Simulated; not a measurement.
**Ga2O3: La on a Ga site**

What does La on a Ga site do to the electrons of Ga2O3? The defect is relaxed in a supercell and its densities are compared with the perfect crystal's.

Program: an electronic-structure code. Level of theory: DFT PBE, scalar-relativistic, plane waves, PAW. These are calculated values, not measurements.

### 1 The structure to begin with

The structure is trigonal, space group R-3c (No. 167). The conventional cell has a = 4.997 Å, b = 4.997 Å, c = 13.451 Å, α = 90.00°, β = 90.00°, γ = 120.00°. Ga (site symmetry 3) is surrounded by 6 O at 1.93 to 2.08 Å. Around O (site symmetry 2) lie 4 Ga at 1.93 to 2.08 Å.

As a file:

```
CELL_PARAMETERS angstrom
-4.99740 -2.88525 4.48355
4.99740 -2.88525 4.48355
0.00000 5.77050 4.48355
ATOMIC_POSITIONS crystal
Ga 0.85559 0.35559 0.35559
Ga 0.35559 0.85559 0.35559
Ga 0.35559 0.35559 0.85559
Ga 0.85559 0.85559 0.85559
Ga 0.64441 0.14441 0.14441
Ga 0.14441 0.64441 0.14441
Ga 0.14441 0.14441 0.64441
Ga 0.64441 0.64441 0.64441
Ga 0.14441 0.14441 0.14441
Ga 0.64441 0.64441 0.14441
Ga 0.64441 0.14441 0.64441
Ga 0.14441 0.64441 0.64441
Ga 0.35559 0.35559 0.35559
Ga 0.85559 0.85559 0.35559
Ga 0.85559 0.35559 0.85559
Ga 0.35559 0.85559 0.85559
O 0.75000 0.40158 0.09842
O 0.25000 0.90158 0.09842
O 0.25000 0.40158 0.59842
O 0.75000 0.90158 0.59842
O 0.90158 0.09842 0.25000
O 0.40158 0.59842 0.25000
O 0.40158 0.09842 0.75000
O 0.90158 0.59842 0.75000
O 0.59842 0.25000 0.40158
O 0.09842 0.75000 0.40158
O 0.09842 0.25000 0.90158
O 0.59842 0.75000 0.90158
O 0.25000 0.09842 0.40158
O 0.75000 0.59842 0.40158
O 0.75000 0.09842 0.90158
O 0.25000 0.59842 0.90158
O 0.40158 0.25000 0.09842
O 0.90158 0.75000 0.09842
O 0.90158 0.25000 0.59842
O 0.40158 0.75000 0.59842
O 0.09842 0.40158 0.25000
O 0.59842 0.90158 0.25000
O 0.59842 0.40158 0.75000
O 0.09842 0.90158 0.75000
```

The runs take a perfect supercell of 40 atoms; the defect goes to fractional position (0.856, 0.356, 0.356).

### 2 The perfect supercell

Input file input.yaml:

```yaml
crystal:
  lattice:
    - [-4.997398, -2.885249, 4.48355]
    - [4.997398, -2.885249, 4.48355]
    - [0.0, 5.770499, 4.48355]
  atoms:
    - { symbol: Ga, position: [0.855586, 0.355586, 0.355586] }
    - { symbol: Ga, position: [0.355586, 0.855586, 0.355586] }
    - { symbol: Ga, position: [0.355586, 0.355586, 0.855586] }
    - { symbol: Ga, position: [0.855586, 0.855586, 0.855586] }
    - { symbol: Ga, position: [0.644414, 0.144414, 0.144414] }
    - { symbol: Ga, position: [0.144414, 0.644414, 0.144414] }
    - { symbol: Ga, position: [0.144414, 0.144414, 0.644414] }
    - { symbol: Ga, position: [0.644414, 0.644414, 0.644414] }
    - { symbol: Ga, position: [0.144414, 0.144414, 0.144414] }
    - { symbol: Ga, position: [0.644414, 0.644414, 0.144414] }
    - { symbol: Ga, position: [0.644414, 0.144414, 0.644414] }
    - { symbol: Ga, position: [0.144414, 0.644414, 0.644414] }
    - { symbol: Ga, position: [0.355586, 0.355586, 0.355586] }
    - { symbol: Ga, position: [0.855586, 0.855586, 0.355586] }
    - { symbol: Ga, position: [0.855586, 0.355586, 0.855586] }
    - { symbol: Ga, position: [0.355586, 0.855586, 0.855586] }
    - { symbol: O, position: [0.75, 0.401584, 0.098416] }
    - { symbol: O, position: [0.25, 0.901584, 0.098416] }
    - { symbol: O, position: [0.25, 0.401584, 0.598416] }
    - { symbol: O, position: [0.75, 0.901584, 0.598416] }
    - { symbol: O, position: [0.901584, 0.098416, 0.25] }
    - { symbol: O, position: [0.401584, 0.598416, 0.25] }
    - { symbol: O, position: [0.401584, 0.098416, 0.75] }
    - { symbol: O, position: [0.901584, 0.598416, 0.75] }
    - { symbol: O, position: [0.598416, 0.25, 0.401584] }
    - { symbol: O, position: [0.098416, 0.75, 0.401584] }
    - { symbol: O, position: [0.098416, 0.25, 0.901584] }
    - { symbol: O, position: [0.598416, 0.75, 0.901584] }
    - { symbol: O, position: [0.25, 0.098416, 0.401584] }
    - { symbol: O, position: [0.75, 0.598416, 0.401584] }
    - { symbol: O, position: [0.75, 0.098416, 0.901584] }
    - { symbol: O, position: [0.25, 0.598416, 0.901584] }
    - { symbol: O, position: [0.401584, 0.25, 0.098416] }
    - { symbol: O, position: [0.901584, 0.75, 0.098416] }
    - { symbol: O, position: [0.901584, 0.25, 0.598416] }
    - { symbol: O, position: [0.401584, 0.75, 0.598416] }
    - { symbol: O, position: [0.098416, 0.401584, 0.25] }
    - { symbol: O, position: [0.598416, 0.901584, 0.25] }
    - { symbol: O, position: [0.598416, 0.401584, 0.75] }
    - { symbol: O, position: [0.098416, 0.901584, 0.75] }
basis:
  ecutwfc: 420
  fft_grid_basis: typed
kpoints:
  mp_grid: { grid: [3, 3, 3] }
hamiltonian:
  xc: pbe
  pseudopotentials: { kind: paw }
scf:
  occupations: { method: gaussian, width: 0.05 }
output:
  forces: true
  stress: false
  eigenvalues: true
  bader: false
  write_density: true
  volumetric_format: npy
```

The run is started by

```
dft run input.yaml --threads 4 --pin off --max-ram 10240MiB --backend cpu --events-out ev --progress --plain --runs-dir out
```

The program printed (excerpt; [...] marks lines left out):

```text
Warning: RAYON_NUM_THREADS=4 ignored (pool sized by the plan → 4); use --threads N
[...]
Pseudopotentials: kind: paw
Pseudopotential: Ga, paw, valence charge 13, recommended cutoff 420 eV (normal), Ga.paw
Pseudopotential: O, paw, valence charge 6, recommended cutoff 420 eV (normal), O.paw
Functional definition: PBE
[...]
Crystal: 40 atoms, lattice volume = 387.883 Å³
Basis set: ecut = 420 eV, 7599 PW (Γ), exchange–correlation on 100×100×100 points (8 copies of the dense FFT grid, shifted against one another)
Bands: 216, of which v1, the nominal top of the filled ones, is band 176 counted from 1 (175 counted from 0)
Symmetry: 48 space group operations
Space group: R-3c (ITA 167), of the structure as read, at distance tolerance 7.3e-5 Å
[...]
SCF iter   7: F=-74158.905160 eV  HF=-74158.905160 eV  |F-HF|=2.66e-9  |Δ(HF+E_count)|=   2.82e-8  Δρ=1.32e-6  dr2=6.91e-9  ethr=2.84e-11  ⟨swp⟩=9.8  Hψ=5176  notcnv=0
[...]
SCF converged after 7 iterations
Free energy (F): -74158.905160 eV
[...]
E sigma→0 (E₀):  -74158.905160 eV
Fermi energy:    10.543524 eV
[...]
--- Forces (eV/Å), atoms counted from 1 ---
  atom   1  Ga     0.00000000     0.00000000     0.04683772
  atom   2  Ga     0.00000000     0.00000000     0.04683772
  atom   3  Ga     0.00000000     0.00000000     0.04683772
  atom   4  Ga     0.00000000     0.00000000     0.04683772
  atom   5  Ga     0.00000000    -0.00000000    -0.04683772
  atom   6  Ga     0.00000000    -0.00000000    -0.04683772
  atom   7  Ga     0.00000000    -0.00000000    -0.04683772
  atom   8  Ga     0.00000000    -0.00000000    -0.04683772
[...]
--- Band table (eV; the first three rows and the last of 6) ---
[...]
```

Wall time 11 s (4 threads of Intel Xeon Platinum 8259CL at 2.50GHz (Skylake/Cascade Lake), shared host); peak memory 2 GiB.

[end of part 1 of 4]
